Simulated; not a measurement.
# ScZn: an energy map of one atom

The task, for ScZn: map the energy of atom 1 (Sc) over a plane.

Computed with an electronic-structure code (DFT PBEsol, scalar-relativistic, plane waves, PAW, unless a step's input says otherwise).

## Step 1: The structure to begin with

The structure is cubic, space group Pm-3m (No. 221). The conventional cell has a = 3.350 Å, b = 3.350 Å, c = 3.350 Å, α = 90.00°, β = 90.00°, γ = 90.00°. Sc (site symmetry m-3m) has 8 Zn at 2.90 Å in its first shell of neighbours. Zn (site symmetry m-3m) is surrounded by 8 Sc at 2.90 Å.

Structure file:

```cif
data_structure
_symmetry_space_group_name_H-M 'P 1'
_symmetry_Int_Tables_number 1
_cell_length_a 3.3500
_cell_length_b 3.3500
_cell_length_c 3.3500
_cell_angle_alpha 90.000
_cell_angle_beta 90.000
_cell_angle_gamma 90.000
_cell_volume 37.60
loop_
_atom_site_label
_atom_site_type_symbol
_atom_site_fract_x
_atom_site_fract_y
_atom_site_fract_z
_atom_site_occupancy
Sc1 Sc 0.00000 0.00000 0.00000 1
Zn1 Zn 0.50000 0.50000 0.50000 1
```

The cell is taken as given, not relaxed at this level.

## Step 2: Zero of the scan

input.yaml reads:

```yaml
crystal:
  lattice:
    - [3.35, 0.0, 0.0]
    - [0.0, 3.35, 0.0]
    - [0.0, 0.0, 3.35]
  atoms:
    - { symbol: Sc, position: [0.0, 0.0, 0.0] }
    - { symbol: Zn, position: [0.5, 0.5, 0.5] }
basis:
  ecutwfc: 420
kpoints:
  mp_grid: { grid: [14, 14, 14] }
hamiltonian:
  xc: pbesol
scf:
  occupations: { method: gaussian, width: 0.15 }
output:
  forces: true
  stress: true
  eigenvalues: true
  write_density: true
  write_potential: true
  elf: true
  volumetric_format: npy
```

Started as:

```
> dft run input.yaml --threads 1 --pin off --max-ram 2560MiB --backend cpu --events-out ev --progress --plain --runs-dir out
```

The log of the run:

```text
Warning: RAYON_NUM_THREADS=1 ignored (pool sized by the plan → 1); use --threads N
Engine: dft, aarch64-unknown-linux-gnu
Pseudopotentials: kind: paw
Pseudopotential: Sc, paw, valence charge 11, recommended cutoff 420 eV (normal), Sc.paw
Pseudopotential: Zn, paw, valence charge 12, recommended cutoff 420 eV (normal), Zn.paw
Functional definition: PBEsol
  exchange = pbesol_x
  correlation = pbesol_c
Crystal: 2 atoms, lattice volume = 37.595 Å³
Basis set: ecut = 420 eV, 739 PW (Γ), exchange–correlation on 48×48×48 points (8 copies of the dense FFT grid, shifted against one another)
Bands: 16, of which v1, the nominal top of the filled ones, is band 12 counted from 1 (11 counted from 0)
Symmetry: 48 space group operations
Space group: Pm-3m (ITA 221), of the structure as read, at distance tolerance 3.4e-5 Å
k-points: 120 of 2744
Non-local potential: Sc, projectors of the file, l = 0: 3, l = 1: 2, l = 2: 3, l = 3: 1
Non-local potential: Zn, projectors of the file, l = 0: 2, l = 1: 2, l = 2: 3, l = 3: 1
PAW form: soft (Blöchl's): semilocal exchange-correlation on the pseudo side does not see the compensation charge
PAW frozen core: Sc, regenerated for the run's functional, and the local potential with it (the file was generated under x = pbe(κ = 0.804, μ = 0.2195149727645171), c = pbe(β = 0.06672455060314922))
PAW frozen core: Zn, regenerated for the run's functional, and the local potential with it (the file was generated under x = pbe(κ = 0.804, μ = 0.2195149727645171), c = pbe(β = 0.06672455060314922))
PAW one-centre angular grid: Sc, 590 points (default); XC on 64 Gauss nodes
PAW one-centre angular grid: Zn, 590 points (default); XC on 64 Gauss nodes
Initial density: superposition of atomic densities (neutral atoms: chi_scale 0, normalization atom), corrected by the library's trained network
Initial wavefunctions: pseudopotential atomic-orbital guess
Functional: x = pbesol(κ = 0.804, μ = 0.12345679012345678), c = pbesol(β = 0.046)
SCF iter   1: F=—  HF=-5393.045189 eV  |F-HF|=—  |Δ(HF+E_count)|=         —  Δρ=5.27e-3  dr2=1.20e-2  ethr=1.77e-3  ⟨swp⟩=4.6  Hψ=8626  notcnv=0
preconditioner: auto → none  [metal: Δε(μ)=0.018 eV  Ē_g=7.686 eV  σ=0.150 eV  W_gap=0.07  n_scr=6 (ndim 8)  ℏωp=23.5 eV  f_vac=0.000  D(μ)=1.86/eV (n_scr^D=18)  sad-step TF]
SCF iter   2: F=—  HF=-5393.041304 eV  |F-HF|=—  |Δ(HF+E_count)|=   3.88e-3  Δρ=2.01e-3  dr2=1.78e-3  ethr=5.24e-5  ⟨swp⟩=1.7  Hψ=3495  notcnv=0
SCF iter   3: F=—  HF=-5393.040946 eV  |F-HF|=—  |Δ(HF+E_count)|=   3.58e-4  Δρ=1.06e-3  dr2=3.75e-4  ethr=7.73e-6  ⟨swp⟩=2.0  Hψ=3096  notcnv=0
SCF iter   4: F=—  HF=-5393.040861 eV  |F-HF|=—  |Δ(HF+E_count)|=   8.46e-5  Δρ=5.49e-4  dr2=6.72e-5  ethr=1.63e-6  ⟨swp⟩=2.0  Hψ=2841  notcnv=0
SCF iter   5: F=—  HF=-5393.040804 eV  |F-HF|=—  |Δ(HF+E_count)|=   5.71e-5  Δρ=2.25e-4  dr2=1.26e-5  ethr=2.92e-7  ⟨swp⟩=2.0  Hψ=2522  notcnv=0
SCF iter   6: F=—  HF=-5393.040801 eV  |F-HF|=—  |Δ(HF+E_count)|=   2.72e-6  Δρ=5.03e-5  dr2=4.87e-7  ethr=5.49e-8  ⟨swp⟩=2.0  Hψ=2740  notcnv=0
SCF iter   7: F=-5393.040801 eV  HF=-5393.040801 eV  |F-HF|=5.48e-9  |Δ(HF+E_count)|=   9.70e-8  Δρ=6.23e-6  dr2=6.19e-9  ethr=4.35e-10  ⟨swp⟩=8.2  Hψ=12333  notcnv=0
SCF 1 converged in 7 iterations: F = -5393.040801 eV  dr2 = 6.19e-9
SCF converged after 7 iterations
Free energy (F): -5393.040801 eV
Harris-Foulkes:  -5393.040801 eV  (|F-HF|=5.48e-9)
Internal energy: -5393.018688 eV  (E = F + TS)
E sigma→0 (E₀):  -5393.029745 eV
Entropy (-TS):   -0.022113 eV (-11.056 meV/atom)
Fermi energy:    10.388802 eV
--- Per-component energies (eV) ---
  E_band       = -110.554041
  E_kinetic    = 391.970017
  E_local      = -2390.048579  (includes V_loc(G=0)·N_el)
  E_nonlocal   = 692.565593
  E_hartree    = 939.978799
  E_xc         = -240.343530
  E_vxc        = -182.678895  (∫ρ·V_xc dr)
  E_paw        = -2717.107988  (= ΣΔE_a)
  E_vpaw       = -502.315787  (= ΣTr[D̂ρ^β])
  E_aug_tail   = -0.000372  (compensation charges beyond the density's cutoff)
  E_ewald      = -2070.959007
  E_core_change = 0.926380  (= ΣΔE_core)
  E_smearing   = -0.022113  (= −TS)
  E_closure    = -0.000000  (closes the sum)
  Σ components = -5393.040801   (vs F -5393.040801, Δ=0.00e0)
--- Forces (eV/Å), atoms counted from 1 ---
  atom   1  Sc     0.00000000    -0.00000000    -0.00000000
  atom   2  Zn     0.00000000    -0.00000000    -0.00000000
  max |Σ_I F_I| component: 1.16e-29 eV/Å
--- Stress (GPa, compression-positive) ---
       -3.344382       0.000000       0.000000
       -0.000000      -3.344382       0.000000
        0.000000       0.000000      -3.344382
  P = ⅓ Tr σ = -3.3444 GPa (-33.444 kbar)
--- Band table (eV; the first three rows and the last of 120) ---
  k-point 0: bands = ["-39.0677", "-17.7028", "-17.7028", "-17.7028", "2.7774", "3.2909", "3.2909", "3.5840", "3.5840", "3.5840", "10.4837", "10.4837", "13.3066", "13.3066", "13.3066", "15.7643"]
  k-point 1: bands = ["-39.0670", "-17.7119", "-17.7021", "-17.7021", "2.8530", "3.2953", "3.3034", "3.5806", "3.5806", "3.5854", "10.4566", "10.4961", "13.1502", "13.1502", "13.3077", "15.3991"]
  k-point 2: bands = ["-39.0648", "-17.7373", "-17.7000", "-17.7000", "3.0693", "3.3075", "3.3476", "3.5712", "3.5712", "3.5893", "10.3224", "10.5313", "12.8014", "12.8014", "13.3109", "14.6770"]
  k-point 119: bands = ["-39.0230", "-17.8360", "-17.8360", "-17.8360", "3.3802", "3.3802", "3.3802", "3.7637", "3.7637", "8.7254", "8.7254", "8.7254", "11.1336", "14.0864", "14.0864", "15.3494"]
```

Run time: 5.3 s. Hardware: 1 thread of Arm Neoverse V1, shared host; peak memory 0.36 GiB.

Density in a lattice plane of the grid's cell (edges 3.35 and 3.35 Å, at 0.000 of the third edge), which holds Sc.

Ten even steps from '0' (0.10 e/Å³) to '9' (7.39 e/Å³):
```
998642100000000000124689
886531000000000000013568
554311000000000000011345
322100000000000000000122
110000000000000000000001
000000000000000000000000
000000000000000000000000
000000000000000000000000
000000000000000000000000
000000000000000000000000
000000000000000000000000
000000000000000000000000
000000000000000000000000
000000000000000000000000
110000000000000000000001
322100000000000000000122
554311000000000000011345
886531000000000000013568
998642100000000000124689
999742100000000000124799
```
Columns run along the first of these edges and rows up along the second, over one cell in 24 and 20 even steps from the bottom left corner. Atoms in the plane (fractional): Sc at (0.00, 0.00).

ELF in the same plane.

Ten even steps from '0' (0.00) to '9' (0.74):
```
136898621112221112689863
678997511112321111579987
999985311123332111358999
998753111234443211135789
665421112345554321112456
221111123456665432111112
000112245566666554221100
111123456666666665432111
122234566666666666543222
222345566666666666554322
122234566666666666543222
111123456666666665432111
000112245566666554221100
221111123456665432111112
665421112345554321112456
998753111234443211135789
999985311123332111358999
678997511112321111579987
136898621112221112689863
014899621012221012699841
```
Columns run along the first of these edges and rows up along the second, over one cell in 24 and 20 even steps from the bottom left corner. Atoms in the plane (fractional): Sc at (0.00, 0.00).

Both are smooth fields of the valence electrons: close to the nuclei they are not physical.

Maxima of ELF outside the ion cores: 0.50 between the atoms, 1.7 Å from Zn.

The reference gives a free energy of -5393.0408 eV, pressure -3.34 GPa, largest force 0.000 eV/Å and gap on the mesh none (metal).

## Step 3: Setting up an energy map of one atom

Atom 1 (Sc) is moved by p along (0.707, 0.707, 0.000) and q along (0.000, 0.000, 1.000) (Å), all else fixed; its images in the other cells move with it. Points alike by symmetry are run once.

## Step 4: p = -0.600, q = -0.600

Edit input.yaml of step 2 so:

```diff
@@ -6,3 +6,3 @@
   atoms:
-    - { symbol: Sc, position: [0.0, 0.0, 0.0] }
+    - { symbol: Sc, position: [-0.1266459907, -0.1266459907, -0.1791044776] }
     - { symbol: Zn, position: [0.5, 0.5, 0.5] }
@@ -20,5 +20 @@
   eigenvalues: true
-  write_density: true
-  write_potential: true
-  elf: true
-  volumetric_format: npy
```

Started as:

```
> dft run input.yaml --threads 1 --pin off --max-ram 2560MiB --backend cpu --events-out ev --progress --plain --runs-dir out
```

The log of the run, shortened:

```text
Warning: RAYON_NUM_THREADS=1 ignored (pool sized by the plan → 1); use --threads N
[...]
[... 4 set-up lines as earlier in the session ...]
[...]
Crystal: 2 atoms, lattice volume = 37.595 Å³
Basis set: ecut = 420 eV, 739 PW (Γ), exchange–correlation on 48×48×48 points (8 copies of the dense FFT grid, shifted against one another)
Bands: 16, of which v1, the nominal top of the filled ones, is band 12 counted from 1 (11 counted from 0)
Symmetry: 2 space group operations
Space group: Cm (ITA 8), of the structure as read, at distance tolerance 3.4e-5 Å
k-points: 744 of 2744 (time reversal used)
[...]
SCF iter   1: F=—  HF=-5391.012604 eV  |F-HF|=—  |Δ(HF+E_count)|=         —  Δρ=6.27e-3  dr2=1.43e-2  ethr=1.77e-3  ⟨swp⟩=4.8  Hψ=60180  notcnv=0
[...]
SCF iter   6: F=-5391.008428 eV  HF=-5391.008428 eV  |F-HF|=4.79e-8  |Δ(HF+E_count)|=   1.45e-7  Δρ=1.27e-5  dr2=7.00e-8  ethr=4.35e-10  ⟨swp⟩=5.1  Hψ=52571  notcnv=0
[...]
SCF converged after 6 iterations
Free energy (F): -5391.008428 eV
[...]
E sigma→0 (E₀):  -5390.996832 eV
Entropy (-TS):   -0.023191 eV (-11.596 meV/atom)
Fermi energy:    10.125943 eV
[...]
--- Forces (eV/Å), atoms counted from 1 ---
  atom   1  Sc     3.94758995     3.94758995     4.21696693
  atom   2  Zn    -3.94754968    -3.94754968    -4.21679425
[...]
--- Stress (GPa, compression-positive) ---
       18.091320      15.227608      15.621848
       15.227608      18.091320      15.621848
       15.621854      15.621854      11.054569
  P = ⅓ Tr σ = 15.7457 GPa (157.457 kbar)
--- Band table (eV; the first three rows and the last of 744) ---
  k-point 0: bands = ["-38.8802", "-17.7885", "-17.4999", "-17.4966", "2.2725", "2.3710", "2.4152", "2.8147", "2.8396", "2.9016", "9.8624", "9.9939", "12.9573", "13.3524", "13.3661", "16.9187"]
[...]
```

It took 39 s on 1 thread of Arm Neoverse V1, shared host; peak memory 0.74 GiB.

## Step 5: Point p = -0.600, q = 0.000

Edit input.yaml of step 4 so:

```diff
@@ -6,3 +6,3 @@
   atoms:
-    - { symbol: Sc, position: [-0.1266459907, -0.1266459907, -0.1791044776] }
+    - { symbol: Sc, position: [-0.1266459907, -0.1266459907, 0.0] }
     - { symbol: Zn, position: [0.5, 0.5, 0.5] }
```

Started as:

```
> dft run input.yaml --threads 1 --pin off --max-ram 2560MiB --backend cpu --events-out ev --progress --plain --runs-dir out
```

The log of the run, shortened:

```text
Warning: RAYON_NUM_THREADS=1 ignored (pool sized by the plan → 1); use --threads N
[...]
[... 4 set-up lines as earlier in the session ...]
[...]
Crystal: 2 atoms, lattice volume = 37.595 Å³
Basis set: ecut = 420 eV, 739 PW (Γ), exchange–correlation on 48×48×48 points (8 copies of the dense FFT grid, shifted against one another)
Bands: 16, of which v1, the nominal top of the filled ones, is band 12 counted from 1 (11 counted from 0)
Symmetry: 4 space group operations
Space group: Amm2 (ITA 38), of the structure as read, at distance tolerance 3.4e-5 Å
k-points: 456 of 2744 (time reversal used)
[...]
SCF iter   1: F=—  HF=-5392.292192 eV  |F-HF|=—  |Δ(HF+E_count)|=         —  Δρ=5.52e-3  dr2=1.23e-2  ethr=1.77e-3  ⟨swp⟩=4.8  Hψ=34567  notcnv=0
[...]
SCF iter   7: F=-5392.288015 eV  HF=-5392.288015 eV  |F-HF|=3.25e-9  |Δ(HF+E_count)|=   5.04e-8  Δρ=4.40e-6  dr2=4.33e-9  ethr=4.35e-10  ⟨swp⟩=4.8  Hψ=27058  notcnv=0
[...]
SCF converged after 7 iterations
Free energy (F): -5392.288015 eV
[...]
E sigma→0 (E₀):  -5392.277257 eV
Entropy (-TS):   -0.021516 eV (-10.758 meV/atom)
Fermi energy:    10.263581 eV
[...]
--- Forces (eV/Å), atoms counted from 1 ---
  atom   1  Sc     2.09394978     2.09394978     0.00000000
  atom   2  Zn    -2.09395091    -2.09395091     0.00000000
[...]
--- Stress (GPa, compression-positive) ---
        3.352292       7.755175       0.000000
        7.755175       3.352292       0.000000
        0.000000       0.000000       8.888910
  P = ⅓ Tr σ = 5.1978 GPa (51.978 kbar)
--- Band table (eV; the first three rows and the last of 456) ---
  k-point 0: bands = ["-38.9327", "-17.6245", "-17.6195", "-17.5615", "2.8077", "2.8560", "2.9752", "3.0903", "3.2659", "3.2685", "10.0887", "10.3015", "13.0880", "13.2693", "13.3136", "16.0482"]
[...]
```

It took 25 s on 1 thread of Arm Neoverse V1, shared host; peak memory 0.57 GiB.

## Step 6: p = 0.000, q = -0.600

Edit input.yaml of step 5 so:

```diff
@@ -6,3 +6,3 @@
   atoms:
-    - { symbol: Sc, position: [-0.1266459907, -0.1266459907, 0.0] }
+    - { symbol: Sc, position: [0.0, 0.0, -0.1791044776] }
     - { symbol: Zn, position: [0.5, 0.5, 0.5] }
```

Started as:

```
> dft run input.yaml --threads 1 --pin off --max-ram 2560MiB --backend cpu --events-out ev --progress --plain --runs-dir out
```

The log of the run, shortened:

```text
[...]
SCF converged after 7 iterations
Free energy (F): -5392.417255 eV
[...]
E sigma→0 (E₀):  -5392.407660 eV
Entropy (-TS):   -0.019191 eV (-9.596 meV/atom)
Fermi energy:    10.292240 eV
[...]
--- Forces (eV/Å), atoms counted from 1 ---
  atom   1  Sc     0.00000000     0.00000000     2.10101339
  atom   2  Zn     0.00000000     0.00000000    -2.10105072
[...]
--- Stress (GPa, compression-positive) ---
        6.482857       0.000000       0.000000
        0.000000       6.482857       0.000000
       -0.000000       0.000000      -0.270870
  P = ⅓ Tr σ = 4.2316 GPa (42.316 kbar)
--- Band table (eV; the first three rows and the last of 288) ---
  k-point 0: bands = ["-38.9469", "-17.6182", "-17.6182", "-17.5932", "2.7835", "2.8917", "3.0771", "3.1656", "3.3210", "3.3210", "10.0120", "10.5077", "13.1638", "13.1638", "13.3095", "15.9532"]
[...]
```

Wall time 16 s (1 thread of Arm Neoverse V1, shared host); peak memory 0.47 GiB.

## Step 7: Point p = -0.600, q = -0.300

Edit input.yaml of step 6 so:

```diff
@@ -6,3 +6,3 @@
   atoms:
-    - { symbol: Sc, position: [0.0, 0.0, -0.1791044776] }
+    - { symbol: Sc, position: [-0.1266459907, -0.1266459907, -0.0895522388] }
     - { symbol: Zn, position: [0.5, 0.5, 0.5] }
```

Started as:

```
> dft run input.yaml --threads 1 --pin off --max-ram 2560MiB --backend cpu --events-out ev --progress --plain --runs-dir out
```

The log of the run, shortened:

```text
Warning: RAYON_NUM_THREADS=1 ignored (pool sized by the plan → 1); use --threads N
[...]
[... 4 set-up lines as earlier in the session ...]
[...]
Crystal: 2 atoms, lattice volume = 37.595 Å³
Basis set: ecut = 420 eV, 739 PW (Γ), exchange–correlation on 48×48×48 points (8 copies of the dense FFT grid, shifted against one another)
Bands: 16, of which v1, the nominal top of the filled ones, is band 12 counted from 1 (11 counted from 0)
[... 2 set-up lines as earlier in the session ...]
k-points: 744 of 2744 (time reversal used)
[...]
SCF iter   1: F=—  HF=-5391.970937 eV  |F-HF|=—  |Δ(HF+E_count)|=         —  Δρ=5.47e-3  dr2=1.19e-2  ethr=1.77e-3  ⟨swp⟩=4.8  Hψ=59262  notcnv=0
[...]
SCF iter   6: F=-5391.967399 eV  HF=-5391.967399 eV  |F-HF|=6.50e-9  |Δ(HF+E_count)|=   3.19e-7  Δρ=8.22e-6  dr2=1.56e-8  ethr=4.35e-10  ⟨swp⟩=5.1  Hψ=50959  notcnv=0
[...]
SCF converged after 6 iterations
Free energy (F): -5391.967399 eV
[...]
E sigma→0 (E₀):  -5391.956180 eV
Entropy (-TS):   -0.022438 eV (-11.219 meV/atom)
Fermi energy:    10.218165 eV
[...]
--- Forces (eV/Å), atoms counted from 1 ---
  atom   1  Sc     2.55848615     2.55848615     2.13977553
  atom   2  Zn    -2.55850324    -2.55850324    -2.13976562
[...]
--- Stress (GPa, compression-positive) ---
        6.963048       9.649565       8.275351
        9.649565       6.963048       8.275351
        8.275352       8.275352       9.944540
  P = ⅓ Tr σ = 7.9569 GPa (79.569 kbar)
--- Band table (eV; the first three rows and the last of 744) ---
  k-point 0: bands = ["-38.9108", "-17.6842", "-17.5522", "-17.5405", "2.7251", "2.7831", "2.8281", "2.9034", "3.1548", "3.1608", "10.0665", "10.1608", "13.0337", "13.3227", "13.3307", "16.4674"]
[...]
```

It took 43 s on 1 thread of Arm Neoverse V1, shared host; peak memory 0.74 GiB.

## Step 8: Point p = -0.300, q = -0.600

Edit input.yaml of step 7 so:

```diff
@@ -6,3 +6,3 @@
   atoms:
-    - { symbol: Sc, position: [-0.1266459907, -0.1266459907, -0.0895522388] }
+    - { symbol: Sc, position: [-0.0633229953, -0.0633229953, -0.1791044776] }
     - { symbol: Zn, position: [0.5, 0.5, 0.5] }
@@ -20 +20,5 @@
   eigenvalues: true
+  write_density: true
+  write_potential: true
+  elf: true
+  volumetric_format: npy
```

Started as:

```
> dft run input.yaml --threads 1 --pin off --max-ram 2560MiB --backend cpu --events-out ev --progress --plain --runs-dir out
```

The log of the run, shortened:

```text
Warning: RAYON_NUM_THREADS=1 ignored (pool sized by the plan → 1); use --threads N
[...]
[... 4 set-up lines as earlier in the session ...]
[...]
Crystal: 2 atoms, lattice volume = 37.595 Å³
Basis set: ecut = 420 eV, 739 PW (Γ), exchange–correlation on 48×48×48 points (8 copies of the dense FFT grid, shifted against one another)
Bands: 16, of which v1, the nominal top of the filled ones, is band 12 counted from 1 (11 counted from 0)
[... 2 set-up lines as earlier in the session ...]
k-points: 744 of 2744 (time reversal used)
[...]
the search or the solves at the SCF's close seem to have found levels that the self-consistency loop had missed (the run counts 1). By its estimate they hold under 1e-12 electrons; where the run keeps them, the occupations were computed again with them
[...]
SCF converged after 7 iterations
Free energy (F): -5392.114737 eV
[...]
E sigma→0 (E₀):  -5392.104317 eV
Entropy (-TS):   -0.020841 eV (-10.420 meV/atom)
Fermi energy:    10.249345 eV
[...]
--- Forces (eV/Å), atoms counted from 1 ---
  atom   1  Sc     1.50407296     1.50407296     2.54811464
  atom   2  Zn    -1.50408655    -1.50408655    -2.54812304
[...]
--- Stress (GPa, compression-positive) ---
        9.472254       3.925567       6.000175
        3.925567       9.472254       6.000175
        6.000176       6.000176       2.054978
  P = ⅓ Tr σ = 6.9998 GPa (69.998 kbar)
--- Band table (eV; the first three rows and the last of 744) ---
  k-point 0: bands = ["-38.9175", "-17.6455", "-17.5775", "-17.5559", "2.7535", "2.8013", "2.9303", "2.9908", "3.2011", "3.2160", "9.9791", "10.3480", "13.0764", "13.2395", "13.3169", "16.2199"]
[...]
```

Wall time 65 s (1 thread of Arm Neoverse V1, shared host); peak memory 0.73 GiB.

Axes a, b and c in the maps are those of this run's conventional cell (a, b, c = 4.738, 4.738, 3.350 Å).

Density in a lattice plane of the grid's cell (edges 4.74 and 3.35 Å, at 0.000 of the third edge), which holds Sc and Zn.

Values in e/Å³, 8 rows by 12 columns:
```
 6.45  1.83  0.21  0.12  0.14  0.19  0.24  0.21  0.20  0.62  4.25  7.30
 6.06  1.64  0.22  0.17  0.25  0.47  0.68  0.52  0.34  0.64  3.92  7.09
 1.76  0.43  0.16  0.21  0.52  2.40  7.50  2.44  0.62  0.38  1.03  2.39
 0.19  0.13  0.13  0.21  0.73  8.99 33.00  9.00  0.82  0.29  0.22  0.23
 0.10  0.09  0.11  0.16  0.45  2.37  7.53  2.39  0.52  0.22  0.14  0.11
 0.09  0.08  0.09  0.11  0.18  0.40  0.62  0.43  0.24  0.16  0.13  0.11
 0.24  0.12  0.08  0.08  0.10  0.14  0.20  0.16  0.14  0.13  0.19  0.29
 2.31  0.54  0.12  0.09  0.10  0.12  0.16  0.14  0.13  0.24  1.29  3.06
```
Columns run along the first of these edges and rows up along the second, over one cell in 12 and 8 even steps from the bottom left corner. Atoms in the plane (fractional): Sc at (0.94, 0.82), Zn at (0.50, 0.50).

ELF in the same plane.

Values, 8 rows by 12 columns:
```
0.52 0.73 0.10 0.23 0.49 0.45 0.42 0.45 0.20 0.32 0.72 0.18
0.58 0.67 0.10 0.34 0.36 0.27 0.24 0.30 0.28 0.27 0.71 0.29
0.70 0.24 0.11 0.35 0.26 0.07 0.01 0.08 0.31 0.16 0.46 0.74
0.07 0.08 0.25 0.28 0.19 0.00 0.00 0.01 0.24 0.31 0.12 0.10
0.14 0.23 0.34 0.26 0.18 0.06 0.01 0.07 0.25 0.42 0.36 0.18
0.13 0.18 0.29 0.28 0.18 0.19 0.20 0.23 0.30 0.45 0.29 0.15
0.14 0.06 0.11 0.24 0.25 0.23 0.23 0.29 0.32 0.13 0.09 0.18
0.75 0.40 0.06 0.19 0.36 0.38 0.39 0.37 0.17 0.10 0.64 0.75
```
Columns run along the first of these edges and rows up along the second, over one cell in 12 and 8 even steps from the bottom left corner. Atoms in the plane (fractional): Sc at (0.94, 0.82), Zn at (0.50, 0.50).

Both are smooth fields of the valence electrons: close to the nuclei they are not physical.

The highest ELF values outside the cores: 0.54 beside Zn, off the lines to its neighbours, 1.5 Å from Zn.

[end of part 1 of 2]
